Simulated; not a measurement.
# Y2Ni7 (R-3m): from the first guess to the electronic structure, part 2 of 4

Aim: bring Y2Ni7 (R-3m) to zero pressure, then compute its bands, density of states and charges.

DFT r²SCAN, scalar-relativistic, plane waves, PAW (the target; the first runs use scalar-relativistic PBE). Earlier steps stand in the parts before.

## Step 3: First run at r²SCAN

The input, input.yaml:

```yaml
crystal:
  lattice:
    - [2.47228559, 1.4273747509, 12.0799342789]
    - [-2.47228559, 1.4273747509, 12.0799342789]
    - [0.0, -2.8547495018, 12.0799342789]
  atoms:
    - { symbol: "Y", position: [0.0505912337, 0.0505912337, 0.0505912337] }
    - { symbol: "Y", position: [0.8530840244, 0.8530840244, 0.8530840244] }
    - { symbol: "Y", position: [0.9494087663, 0.9494087663, 0.9494087663] }
    - { symbol: "Y", position: [0.1469159756, 0.1469159756, 0.1469159756] }
    - { symbol: Ni, position: [0.2782734468, 0.2782734468, 0.2782734468], spin: 0.8 }
    - { symbol: Ni, position: [0.6118461809, 0.6118461809, 0.6118461809], spin: 0.8 }
    - { symbol: Ni, position: [0.6098301517, 0.1088412779, 0.6098301517], spin: 0.8 }
    - { symbol: Ni, position: [0.3881538191, 0.3881538191, 0.3881538191], spin: 0.8 }
    - { symbol: Ni, position: [0.5, 0.5, 0.0], spin: 0.8 }
    - { symbol: Ni, position: [0.8911587221, 0.3901698483, 0.3901698483], spin: 0.8 }
    - { symbol: Ni, position: [0.5, 0.5, 0.5], spin: 0.8 }
    - { symbol: Ni, position: [0.1088412779, 0.6098301517, 0.6098301517], spin: 0.8 }
    - { symbol: Ni, position: [0.7217265532, 0.7217265532, 0.7217265532], spin: 0.8 }
    - { symbol: Ni, position: [0.3901698483, 0.8911587221, 0.3901698483], spin: 0.8 }
    - { symbol: Ni, position: [0.6098301517, 0.6098301517, 0.1088412779], spin: 0.8 }
    - { symbol: Ni, position: [0.5, 0.0, 0.5], spin: 0.8 }
    - { symbol: Ni, position: [0.0, 0.5, 0.5], spin: 0.8 }
    - { symbol: Ni, position: [0.3901698483, 0.3901698483, 0.8911587221], spin: 0.8 }
basis:
  ecutwfc: 500
  ecutrho_ratio: 4
kpoints:
  mp_grid: { grid: [8, 8, 8] }
hamiltonian:
  xc: r2scan
scf:
  occupations: { method: gaussian, width: 0.05 }
output:
  forces: true
  stress: true
  eigenvalues: true
  populations: true
magnetization:
  spin_polarized: true
relax:
  f_tol: 0.02
  max_steps: 40
  cell: { stress_tol: 0.2, fix: [volume] }
```

Launch:

```
dft run input.yaml --threads 8 --pin off --max-ram 22528MiB --backend cpu --events-out ev --progress --plain --runs-dir out
```

The log of the run:

```text
Warning: RAYON_NUM_THREADS=8 ignored (pool sized by the plan → 8); use --threads N
basis.fft_grid_basis auto: the FFT boxes are laid along the combinations [[1, 0, -1], [0, 1, -1], [0, 0, 1]] of the cell's own vectors, 4.945, 4.945 and 12.413 Å long. The dense box has 40×40×96 points. Along the cell's own vectors, as sized, it would have 96×96×96, 5.76 times as many. Of the 12 symmetry operations that the crystal satisfies within crystal.symmetry.tolerance (time reversal apart; of a slab, those that keep its plane) the dense box along the cell's own vectors carries 12, and the one as laid loses 8 of those. basis.fft_grid_basis: typed keeps the cell's own vectors: state it where this run's energies or levels are differenced outside the engine with another run's, or held beside a run that keeps those vectors.
Engine: dft, aarch64-unknown-linux-gnu
Pseudopotentials: kind: paw
Pseudopotential: Y, paw, valence charge 11, recommended cutoff 500 eV (meta_gga), Y.paw
Pseudopotential: Ni, paw, valence charge 18, recommended cutoff 500 eV (meta_gga), Ni.paw
Functional definition: r2SCAN
  parameter k0 = 0.174
  parameter k1 = 0.065
  parameter a1 = 4.9479
  exchange = r2scan_x(k0 = k0, k1 = k1, a1 = a1)
  correlation = r2scan_c
Crystal: 18 atoms, lattice volume = 255.772 Å³
Basis set: ecut = 500 eV, 6453 PW (Γ), FFT grids on a1−a3, a2−a3, a3, exchange–correlation on 160×160×384 points (64 copies of the dense FFT grid, shifted against one another)
Bands: 185, of which v1, the nominal top of the filled ones, is band 148 counted from 1 (147 counted from 0)
Symmetry: 12 space group operations
Space group: R-3m (ITA 166), of the structure as read, at distance tolerance 6.3e-5 Å
Magnetic group: BNS 166.97 (UNI 1327), of the structure as read, at distance tolerance 6.3e-5 Å
k-points: 65 of 512
Non-local potential: Y, projectors of the file, l = 0: 3, l = 1: 2, l = 2: 2, l = 3: 1
Non-local potential: Ni, projectors of the file, l = 0: 3, l = 1: 2, l = 2: 3, l = 3: 1
PAW form: soft (Blöchl's): semilocal exchange-correlation on the pseudo side does not see the compensation charge
PAW frozen core: Y, regenerated for the run's functional (the file was generated under x = pbe(κ = 0.804, μ = 0.2195149727645171), c = pbe(β = 0.06672455060314922))
PAW frozen core: Ni, regenerated for the run's functional (the file was generated under x = pbe(κ = 0.804, μ = 0.2195149727645171), c = pbe(β = 0.06672455060314922))
PAW one-centre angular grid: Y, 590 points (default); XC on 160 Gauss nodes
PAW one-centre angular grid: Ni, 590 points (default); XC on 160 Gauss nodes
Initial density: superposition of atomic densities (chi_scale 0.1, normalization cell, long waves kept (reshape's long-wave potential 0.51 eV rms))
Starting moments: Σ|m| = 11.2 μB on 14 of 18 sites
Initial wavefunctions: pseudopotential atomic-orbital guess
Functional: x = r2scan, c = r2scan; τ floored in thin density (d = 2e-4 eV/Å³)
SCF iter   1: F=—  HF=-97277.815784 eV  |F-HF|=—  |Δ(HF+E_count)|=         —  Δρ=9.05e-2 (↑5.48e-2 ↓9.05e-2)  dr2=1.23e2  dr2_τ=1.57e-1  dr2_m=1.02e0  M=10.604 μB ∫|m|=12.353 μB  β_m=1.00  ethr=3.10e-3  ⟨swp⟩=4.8  Hψ=71886  notcnv=0  defer=1282
Mixer restart at iter 1: flushing history
preconditioner: auto → Kerker (q_TF=auto, 2.796 Å⁻¹)  [metal: Δε(μ)=0.001 eV  Ē_g=8.968 eV  σ=0.050 eV  W_gap=0.01  n_scr=94 (ndim 8)  ℏωp=30.8 eV  f_vac=0.000  D(μ)=27.99/eV (n_scr^D=394)]
spin=Collinear: Kerker preconditioning applied to the charge; magnetization (m = ρ↑ − ρ↓) channel mixes plain (no charge-response kernel on spin).
SCF iter   2: F=—  HF=-97263.564768 eV  |F-HF|=—  |Δ(HF+E_count)|=    1.43e1  Δρ=2.65e-2 (↑1.69e-2 ↓2.65e-2)  dr2=3.09e1  dr2_τ=7.76e-2  dr2_m=1.57e-1  M=8.588 μB ∫|m|=11.995 μB  β_m=1.00  ethr=3.10e-3  ⟨swp⟩=3.0  Hψ=47340  notcnv=0  defer=3335  κ⁻¹=1.0e0(r=1)
SCF iter   3: F=—  HF=-97270.548823 eV  |F-HF|=—  |Δ(HF+E_count)|=    6.98e0  Δρ=1.80e-2 (↑1.35e-2 ↓1.80e-2)  dr2=1.86e1  dr2_τ=1.72e-2  dr2_m=2.57e-2  M=7.577 μB ∫|m|=11.859 μB  β_m=0.30  ethr=3.10e-3  ⟨swp⟩=3.0  Hψ=34159  notcnv=0  defer=3470  κ⁻¹=2.6e-2(r=2)
SCF iter   4: F=—  HF=-97278.424258 eV  |F-HF|=—  |Δ(HF+E_count)|=    7.88e0  Δρ=2.21e-2 (↑2.21e-2 ↓1.86e-2)  dr2=5.52e0  dr2_τ=3.00e-3  dr2_m=1.76e-1  M=4.839 μB ∫|m|=11.036 μB  β_m=0.30  ethr=3.10e-3  ⟨swp⟩=3.0  Hψ=40907  notcnv=0  defer=3474  κ⁻¹=2.2e-3(r=3)
SCF iter   5: F=—  HF=-97277.674767 eV  |F-HF|=—  |Δ(HF+E_count)|=   7.49e-1  Δρ=1.32e-2 (↑1.32e-2 ↓1.10e-2)  dr2=1.95e0  dr2_τ=5.26e-3  dr2_m=1.27e-1  M=4.413 μB ∫|m|=9.937 μB  β_m=1.00  ethr=1.86e-3  ⟨swp⟩=2.1  Hψ=28828  notcnv=0  defer=3630  κ⁻¹=1.5e-3(r=4)
SCF iter   6: F=—  HF=-97278.741847 eV  |F-HF|=—  |Δ(HF+E_count)|=    1.07e0  Δρ=8.06e-3 (↑8.06e-3 ↓4.38e-3)  dr2=2.91e-1  dr2_τ=1.35e-3  dr2_m=1.85e-2  M=4.789 μB ∫|m|=8.705 μB  β_m=1.00  ethr=6.57e-4  ⟨swp⟩=3.0  Hψ=40526  notcnv=0  defer=3630  κ⁻¹=8.7e-4(r=5)
SCF iter   7: F=—  HF=-97278.824940 eV  |F-HF|=—  |Δ(HF+E_count)|=         —  Δρ=9.33e-3 (↑9.33e-3 ↓4.54e-3)  dr2=1.74e-1  dr2_τ=7.59e-4  dr2_m=7.49e-2  M=4.256 μB ∫|m|=7.694 μB  β_m=1.00  ethr=9.82e-5  ⟨swp⟩=2.3  Hψ=28743  notcnv=0  defer=3567
Mixer restart at iter 7: flushing history
SCF iter   8: F=—  HF=-97278.780246 eV  |F-HF|=—  |Δ(HF+E_count)|=   4.47e-2  Δρ=5.00e-3 (↑5.00e-3 ↓2.71e-3)  dr2=1.11e-1  dr2_τ=4.71e-4  dr2_m=7.93e-3  M=4.201 μB ∫|m|=7.405 μB  β_m=1.00  ethr=5.87e-5  ⟨swp⟩=2.0  Hψ=25433  notcnv=0  defer=3567  κ⁻¹=1.0e0(r=1)
SCF iter   9: F=—  HF=-97278.888681 eV  |F-HF|=—  |Δ(HF+E_count)|=   1.08e-1  Δρ=2.80e-3 (↑2.80e-3 ↓1.66e-3)  dr2=4.62e-2  dr2_τ=1.85e-4  dr2_m=1.91e-3  M=4.102 μB ∫|m|=6.984 μB  β_m=1.00  ethr=3.74e-5  ⟨swp⟩=2.0  Hψ=35986  notcnv=0  defer=3567  κ⁻¹=1.4e-1(r=2)
SCF iter  10: F=—  HF=-97278.969573 eV  |F-HF|=—  |Δ(HF+E_count)|=   8.09e-2  Δρ=1.15e-3 (↑1.04e-3 ↓1.15e-3)  dr2=6.17e-3  dr2_τ=3.17e-5  dr2_m=7.92e-5  M=3.897 μB ∫|m|=6.335 μB  β_m=1.00  ethr=1.56e-5  ⟨swp⟩=2.0  Hψ=44540  notcnv=0  defer=3567  κ⁻¹=4.7e-3(r=3)
SCF iter  11: F=—  HF=-97278.973429 eV  |F-HF|=—  |Δ(HF+E_count)|=   3.86e-3  Δρ=1.01e-3 (↑7.28e-4 ↓1.01e-3)  dr2=4.85e-3  dr2_τ=1.95e-5  dr2_m=1.44e-4  M=3.879 μB ∫|m|=6.352 μB  β_m=1.00  ethr=2.09e-6  ⟨swp⟩=1.3  Hψ=24803  notcnv=0  defer=3559  κ⁻¹=1.4e-3(r=4)
SCF iter  12: F=—  HF=-97278.979388 eV  |F-HF|=—  |Δ(HF+E_count)|=   5.96e-3  Δρ=6.71e-4 (↑6.71e-4 ↓6.26e-4)  dr2=4.35e-3  dr2_τ=8.99e-6  dr2_m=1.44e-5  M=3.813 μB ∫|m|=6.246 μB  β_m=1.00  ethr=1.64e-6  ⟨swp⟩=2.0  Hψ=39597  notcnv=0  defer=3570  κ⁻¹=1.1e-3(r=5)
SCF iter  13: F=—  HF=-97278.980266 eV  |F-HF|=—  |Δ(HF+E_count)|=   8.78e-4  Δρ=4.33e-4 (↑4.33e-4 ↓3.28e-4)  dr2=2.22e-3  dr2_τ=7.00e-6  dr2_m=2.58e-5  M=3.800 μB ∫|m|=6.215 μB  β_m=1.00  ethr=1.47e-6  ⟨swp⟩=1.0  Hψ=24050  notcnv=0  defer=3570  κ⁻¹=5.1e-4(r=6)
SCF iter  14: F=—  HF=-97278.980867 eV  |F-HF|=—  |Δ(HF+E_count)|=   6.01e-4  Δρ=2.06e-4 (↑2.06e-4 ↓1.42e-4)  dr2=3.58e-4  dr2_τ=8.14e-7  dr2_m=2.58e-5  M=3.780 μB ∫|m|=6.148 μB  β_m=1.00  ethr=7.52e-7  ⟨swp⟩=2.2  Hψ=41081  notcnv=0  defer=3570  κ⁻¹=1.7e-4(r=7)
SCF iter  15: F=—  HF=-97278.980938 eV  |F-HF|=—  |Δ(HF+E_count)|=   7.10e-5  Δρ=9.53e-5 (↑9.43e-5 ↓9.53e-5)  dr2=8.39e-5  dr2_τ=2.52e-7  dr2_m=9.92e-6  M=3.776 μB ∫|m|=6.156 μB  β_m=1.00  ethr=1.21e-7  ⟨swp⟩=2.0  Hψ=27981  notcnv=0  defer=3568  κ⁻¹=1.4e-4(r=8)
SCF iter  16: F=—  HF=-97278.980951 eV  |F-HF|=—  |Δ(HF+E_count)|=   1.38e-5  Δρ=4.61e-5 (↑4.15e-5 ↓4.61e-5)  dr2=2.98e-5  dr2_τ=9.08e-8  dr2_m=9.01e-7  M=3.775 μB ∫|m|=6.179 μB  β_m=1.00  ethr=2.83e-8  ⟨swp⟩=2.0  Hψ=43380  notcnv=0  defer=3568  κ⁻¹=8.4e-5(r=8)
SCF iter  17: F=—  HF=-97278.981007 eV  |F-HF|=—  |Δ(HF+E_count)|=   5.60e-5  Δρ=3.93e-5 (↑2.71e-5 ↓3.93e-5)  dr2=5.96e-6  dr2_τ=5.65e-8  dr2_m=1.31e-6  M=3.777 μB ∫|m|=6.186 μB  β_m=1.00  ethr=1.01e-8  ⟨swp⟩=2.0  Hψ=43265  notcnv=0  defer=3568  κ⁻¹=5.4e-5(r=8)
SCF iter  18: F=—  HF=-97278.981045 eV  |F-HF|=—  |Δ(HF+E_count)|=   3.74e-5  Δρ=3.66e-5 (↑2.28e-5 ↓3.66e-5)  dr2=9.75e-6  dr2_τ=1.84e-8  dr2_m=2.23e-7  M=3.780 μB ∫|m|=6.183 μB  β_m=1.00  ethr=2.01e-9  ⟨swp⟩=2.0  Hψ=43278  notcnv=0  defer=3568  κ⁻¹=6.6e-4(r=8)
SCF iter  19: F=—  HF=-97278.981049 eV  |F-HF|=—  |Δ(HF+E_count)|=   4.16e-6  Δρ=1.89e-5 (↑1.26e-5 ↓1.89e-5)  dr2=2.97e-6  dr2_τ=8.59e-9  dr2_m=7.33e-8  M=3.781 μB ∫|m|=6.185 μB  β_m=1.00  ethr=2.01e-9  ⟨swp⟩=2.3  Hψ=35736  notcnv=0  defer=3568  κ⁻¹=9.4e-5(r=8)
SCF iter  20: F=—  HF=-97278.981052 eV  |F-HF|=—  |Δ(HF+E_count)|=   3.10e-6  Δρ=1.38e-5 (↑8.72e-6 ↓1.38e-5)  dr2=6.32e-7  dr2_τ=2.90e-9  dr2_m=7.56e-8  M=3.782 μB ∫|m|=6.185 μB  β_m=1.00  ethr=1.00e-9  ⟨swp⟩=2.0  Hψ=43285  notcnv=0  defer=3568  κ⁻¹=3.8e-5(r=8)
SCF iter  21: F=—  HF=-97278.981052 eV  |F-HF|=—  |Δ(HF+E_count)|=   2.98e-7  Δρ=9.67e-6 (↑6.20e-6 ↓9.67e-6)  dr2=2.77e-7  dr2_τ=1.39e-9  dr2_m=3.18e-8  M=3.782 μB ∫|m|=6.186 μB  β_m=1.00  ethr=2.14e-10  ⟨swp⟩=2.0  Hψ=41556  notcnv=0  defer=3568  κ⁻¹=2.4e-5(r=8)
SCF iter  22: F=—  HF=-97278.981053 eV  |F-HF|=—  |Δ(HF+E_count)|=   8.30e-7  Δρ=3.56e-6 (↑3.56e-6 ↓3.24e-6)  dr2=6.62e-8  dr2_τ=3.27e-10  dr2_m=2.96e-9  M=3.783 μB ∫|m|=6.188 μB  β_m=1.00  ethr=9.34e-11  ⟨swp⟩=2.0  Hψ=43349  notcnv=0  defer=3568  κ⁻¹=9.1e-5(r=8)
SCF iter  23: F=—  HF=-97278.981053 eV  |F-HF|=—  |Δ(HF+E_count)|=   7.85e-8  Δρ=2.46e-6 (↑2.12e-6 ↓2.46e-6)  dr2=2.94e-8  dr2_τ=1.77e-10  dr2_m=1.02e-9  M=3.783 μB ∫|m|=6.189 μB  β_m=1.00  ethr=2.24e-11  ⟨swp⟩=2.0  Hψ=43124  notcnv=0  defer=3568  κ⁻¹=2.1e-4(r=8)
SCF iter  24: F=—  HF=-97278.981053 eV  |F-HF|=—  |Δ(HF+E_count)|=   5.08e-8  Δρ=4.60e-6 (↑2.19e-6 ↓4.60e-6)  dr2=1.18e-7  dr2_τ=2.24e-10  dr2_m=4.31e-9  M=3.783 μB ∫|m|=6.189 μB  β_m=1.00  ethr=9.93e-12  ⟨swp⟩=2.0  Hψ=38102  notcnv=0  defer=3568  κ⁻¹=5.6e-5(r=8)
SCF iter  25: F=-97278.981053 eV  HF=-97278.981053 eV  |F-HF|=1.76e-8  |Δ(HF+E_count)|=   1.87e-8  Δρ=2.06e-6 (↑1.28e-6 ↓2.06e-6)  dr2=2.71e-8  dr2_τ=3.09e-11  dr2_m=5.15e-10  M=3.783 μB ∫|m|=6.189 μB  ethr=9.93e-12  ⟨swp⟩=9.5  Hψ=120081  notcnv=0
SCF 1 converged in 25 iterations: F = -97278.981053 eV  dr2 = 2.71e-8
relax step   1: F+E_penalty+E_count = -97278.98105332 eV  Δ(F+E_penalty+E_count) = +0.000e0 eV  max|allowed force component| = 9.976e-2 eV/Å  Δτ_max = 0.0000 Å  P = -4.062 GPa  Ω = 255.772 Å³  fix = [volume]  reactions: volume -4.062 GPa  (25 SCF iters, dr2 threshold 1.00e-7 eV, accepted)
[... 26 lines left out ...]
relax step   2: F+E_penalty+E_count = -97278.98093353 eV  Δ(F+E_penalty+E_count) = +1.198e-4 eV  max|allowed force component| = 1.733e-1 eV/Å  Δτ_max = 0.0367 Å  P = -3.983 GPa  Ω = 255.772 Å³  energy of the carried Pulay correction = +1.984e-15 eV  fix = [volume]  (19 SCF iters, dr2 threshold 6.22e-7 eV, rejected (line search))
[... 41 lines left out ...]
relax step   4: F+E_penalty+E_count = -97278.98656289 eV  Δ(F+E_penalty+E_count) = -3.195e-4 eV  max|allowed force component| = 1.979e-2 eV/Å  Δτ_max = 0.0052 Å  P = -3.977 GPa  Ω = 255.772 Å³  energy of the carried Pulay correction = +1.469e-16 eV  fix = [volume]  reactions: volume -3.977 GPa  (14 SCF iters, dr2 threshold 3.95e-8 eV, accepted)
[... 18 lines left out ...]
relax step   5: F+E_penalty+E_count = -97278.98656019 eV  Δ(F+E_penalty+E_count) = +2.702e-6 eV  max|allowed force component| = 1.980e-2 eV/Å  Δτ_max = 0.0000 Å  P = -3.977 GPa  Ω = 255.772 Å³  fix = [volume]  reactions: volume -3.977 GPa  stress off target by 4.65e-3 GPa on what of the cell is left free  SCF on the basis re-selected at this cell (its energy is not comparable with the rows above)  (13 SCF iters)
[... 1 line left out ...]
SCF converged after 13 iterations
Stability not checked: this state was not tested for a lower state beside it, because the mixer in use, unlike msr1, does not test its closes by its own steps (another_mixer; see scf.mixing.algorithm and scf.lower_state_search)
Magnetization: 3.8149 μB (149.9074 up, 146.0926 down)
Absolute magnetization: 6.2350 μB (∫|ρ↑−ρ↓|, with the PAW one-centre terms)
Spin contamination: 0.2510 ħ² per cell (⟨S²⟩ above its minimum at these occupations)
Per-site moments (μB) at R_I (Å): [(-0.06070430496010927, 1.1791859571604792), (-0.060751808696918826, 1.1658771828717196), (-0.06070430496010918, 1.1791859571604795), (-0.060751808696918846, 1.1658771828717183), (0.36087732279950935, 0.9996525216228255), (0.3600754801634192, 1.0037836932673196), (0.2968023516314376, 0.999652521622828), (0.36007548016341906, 1.0037836932673208), (0.5074360114128679, 1.0071904260914035), (0.29680235163143737, 0.9996525216228255), (0.18714508374411892, 1.0444070431467787), (0.29680235163143753, 0.999652521622828), (0.3608773227995089, 0.999652521622828), (0.29680235163143776, 0.9996525216228255), (0.2968023516314376, 0.999652521622828), (0.5074360114128664, 1.0071904260914035), (0.5074360114128675, 1.0071904260914035), (0.2968023516314375, 0.9996525216228257)]
Free energy (F): -97278.986560 eV
Harris-Foulkes:  -97278.986560 eV  (|F-HF|=9.02e-10)
Internal energy: -97278.967940 eV  (E = F + TS)
E sigma→0 (E₀):  -97278.977250 eV
Entropy (-TS):   -0.018620 eV (-1.034 meV/atom)
Fermi energy:    15.589629 eV
--- Per-component energies (eV) ---
  E_band       = -5124.876801
  E_kinetic    = 5190.202949
  E_local      = -61822.294319  (includes V_loc(G=0)·N_el)
  E_nonlocal   = 9167.325668
  E_hartree    = 26386.599299
  E_xc         = -1778.160027
  E_vxc        = -2533.006235  (∫ρ·V_xc dr)
  E_paw        = -34397.838788  (= ΣΔE_a)
  E_vpaw       = -8072.480638  (= ΣTr[D̂ρ^β])
  E_aug_tail   = 0.003277  (compensation charges beyond the density's cutoff)
  E_vtau       = 172.184274  (kinetic-family band-sum trace: ∫τ·v_τ [+ j·A + Jᵃ·Aᵃ] dr)
  E_ewald      = -40019.989225
  E_core_change = -4.816774  (= ΣΔE_core)
  E_smearing   = -0.018620  (= −TS)
  E_closure    = -0.000000  (closes the sum)
  Σ components = -97278.986560   (vs F -97278.986560, Δ=0.00e0)
--- Forces (eV/Å), atoms counted from 1 ---
  atom   1  Y     -0.00000000     0.00000000    -0.00102608
  atom   2  Y      0.00000000    -0.00000000     0.01980274
  atom   3  Y      0.00000000    -0.00000000     0.00102608
  atom   4  Y      0.00000000     0.00000000    -0.01980274
  atom   5  Ni    -0.00000000    -0.00000000     0.00171296
  atom   6  Ni     0.00000000     0.00000000     0.00270888
  atom   7  Ni     0.00107934    -0.00062316     0.00515417
  atom   8  Ni     0.00000000    -0.00000000    -0.00270888
  atom   9  Ni     0.00000000     0.00000000     0.00000000
  atom  10  Ni     0.00107934     0.00062316    -0.00515417
  atom  11  Ni     0.00000000     0.00000000    -0.00000000
  atom  12  Ni    -0.00107934    -0.00062316     0.00515417
  atom  13  Ni     0.00000000     0.00000000    -0.00171296
  atom  14  Ni    -0.00107934     0.00062316    -0.00515417
  atom  15  Ni     0.00000000     0.00124631     0.00515417
  atom  16  Ni    -0.00000000     0.00000000     0.00000000
  atom  17  Ni     0.00000000     0.00000000     0.00000000
  atom  18  Ni    -0.00000000    -0.00124631    -0.00515417
  max |Σ_I F_I| component: 6.07e-18 eV/Å
--- Stress (GPa, compression-positive) ---
       -3.974956      -0.000000      -0.000000
       -0.000000      -3.974956       0.000000
       -0.000000       0.000000      -3.981936
  P = ⅓ Tr σ = -3.9773 GPa (-39.773 kbar)
--- Band table (eV; the first three rows and the last of 130) ---
[... 4 lines left out ...]
--- Relaxed structure (4 steps of the walk, 3 accepted, 1 SCFs on fresh bases) ---
  F+E_penalty+E_count = -97278.98656019 eV   max|allowed force component| = 1.980e-2 eV/Å   (the final SCF, on the basis selected at the relaxed cell)
  cell:  # Å, volume = 255.7717 Å³
    - [2.4718802676853713, 1.4271407379526735, 12.083896176580538]
    - [-2.4718802676853713, 1.4271407379526735, 12.083896176580538]
    - [-5.774292059596444e-35, -2.854281475905347, 12.083896176580538]
  atoms:
    - { symbol: Y, position: [0.05030132694495437, 0.05030132694495437, 0.05030132694495437] }
    - { symbol: Y, position: [0.8531981825600075, 0.8531981825600075, 0.8531981825600075] }
    - { symbol: Y, position: [0.9496986730550456, 0.9496986730550456, 0.9496986730550456] }
    - { symbol: Y, position: [0.14680181743999235, 0.14680181743999235, 0.14680181743999235] }
    - { symbol: Ni, position: [0.2783859153112818, 0.2783859153112818, 0.2783859153112818] }
    - { symbol: Ni, position: [0.6120162085075336, 0.6120162085075336, 0.6120162085075336] }
    - { symbol: Ni, position: [0.6091273622561099, 0.10873840733375667, 0.6091273622561099] }
    - { symbol: Ni, position: [0.3879837914924663, 0.3879837914924663, 0.3879837914924663] }
    - { symbol: Ni, position: [0.5, 0.5, 0.0] }
    - { symbol: Ni, position: [0.8912615926662433, 0.39087263774389003, 0.3908726377438901] }
    - { symbol: Ni, position: [0.49999999999999994, 0.49999999999999994, 0.49999999999999994] }
    - { symbol: Ni, position: [0.10873840733375667, 0.6091273622561099, 0.6091273622561099] }
    - { symbol: Ni, position: [0.721614084688718, 0.721614084688718, 0.721614084688718] }
    - { symbol: Ni, position: [0.39087263774389003, 0.8912615926662433, 0.3908726377438901] }
    - { symbol: Ni, position: [0.6091273622561099, 0.6091273622561099, 0.10873840733375673] }
    - { symbol: Ni, position: [0.5, 0.0, 0.5] }
    - { symbol: Ni, position: [0.0, 0.5, 0.5] }
    - { symbol: Ni, position: [0.3908726377438901, 0.3908726377438901, 0.8912615926662433] }
--- Löwdin populations: 18 sites ---
  site symbol       q [e]    m [muB]
     0      Y     10.9712    -0.1525
     1      Y     11.0423    -0.1527
     2      Y     10.9712    -0.1525
     3      Y     11.0423    -0.1527
     4     Ni     17.7973     0.3553
     5     Ni     17.7917     0.3545
     6     Ni     17.7804     0.2849
     7     Ni     17.7917     0.3545
     8     Ni     17.7823     0.4921
     9     Ni     17.7804     0.2849
    10     Ni     17.7518     0.1881
    11     Ni     17.7804     0.2849
    12     Ni     17.7973     0.3553
    13     Ni     17.7804     0.2849
    14     Ni     17.7804     0.2849
    15     Ni     17.7823     0.4921
    16     Ni     17.7823     0.4921
    17     Ni     17.7804     0.2849
  spilling = 0.010183 (of n_electrons = 296.000000)
```

Run time: 19 min. Hardware: 8 threads of Arm Neoverse V1, shared host; peak memory 6.8 GiB.

How the relaxation went:

| step | energy from step 1 (meV/atom) | largest force component (eV/Å) | pressure (GPa) | volume (Å³/atom) |
| --- | --- | --- | --- | --- |
| 1 | 0.0 | 0.100 | -4.06 | 14.210 |
| 2 | 0.0 | 0.173 | -3.98 | 14.210 |
| 3 | -0.3 | 0.025 | -3.98 | 14.210 |
| 4 | -0.3 | 0.020 | -3.98 | 14.210 |
| 5 | -0.3 | 0.020 | -3.98 | 14.210 |

Step 1 is the start. Step 2 was tried and not accepted. Step 5 repeats the geometry before it on a plane-wave basis chosen anew for the final cell, which leaves the energy as it was.

Read off: volume 14.210 Å³/atom, pressure -3.98 GPa, metallic, moments in the atoms' spheres Y -0.06; Ni 0.36, 0.30, 0.51, 0.19 μB.

(Continued in part 3 of 4.)
